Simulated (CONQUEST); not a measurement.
# BiTeBr under changes of volume

One of the cells (36.500 Å³/atom); the others are scaled copies at fixed shape and fractional positions:

```
Bi Te Br
1.0
     4.30963    0.00000    0.00000
     0.00000    6.80777    0.00000
     0.00000    0.00000    7.46449
Bi Te Br
2 2 2
Direct
  0.00000 0.00615 0.00000
  0.50000 0.00615 0.50000
  0.00000 0.26093 0.66667
  0.50000 0.26093 0.16667
  0.00000 0.73292 0.33333
  0.50000 0.73292 0.83333
```

The cell is a database's computed one.

- Program: CONQUEST 1.3
- Functional: PBEsol
- Potentials or basis: PseudoDojo NC PBEsol, DZP, grid of 48 × 64 × 72 points
- k mesh: 6 × 4 × 4
- Occupations: fermi-dirac, width 0.05 eV
- Spin: no spin polarisation

```csv
volume (Å³/atom),energy over the lowest point (meV/atom),pressure (GPa),gap on the mesh (eV),largest force (eV/Å)
34.310,10.43,2.2,1.29,0.854
35.040,2.86,1.1,1.28,0.640
35.770,0.00,0.1,1.28,0.445
36.500,1.35,-0.7,1.27,0.273
37.230,?,?,?,?
37.960,14.90,-2.2,1.26,0.204
38.690,26.26,-2.8,1.26,0.289
```

What does the run at 37.230 Å³/atom give?

Energy over the lowest point 6.46 meV/atom; pressure -1.5 GPa; gap on the mesh 1.27 eV; largest force 0.202 eV/Å.

Worked out: A Birch-Murnaghan fit of order 3 (a polynomial in V^(-2/3)) to the other rows has its minimum at 35.89 Å³/atom with B0 = V·E''(V) = 45 GPa and B' = 4.8 at fixed shape and positions, which overstates the stiffness. It gives 6.46 meV/atom at 37.230 Å³/atom, against the run's 6.46, and -dE/dV = -1.5 GPa, against -1.5. 

Energies are extrapolated to zero smearing.

Caveats: spin-orbit coupling is left out, which as a rule narrows the gap of such compounds by several tenths of an eV; this functional lacks dispersion, which binds the layers, so the pressure and a relaxed spacing across them are unreliable; the basis of atomic orbitals isn't converged, which shifts pressures, moduli and gaps.

A mesh can miss the band edges.

Timing: 7 timed runs behind this (PBEsol equation of state) took 44 to 45 s of wall time each (median 44 s), on one thread of Intel Xeon 6975P-C (Granite Rapids). Launch command: `OMP_NUM_THREADS=1 Conquest`. The hosts were shared with other jobs.
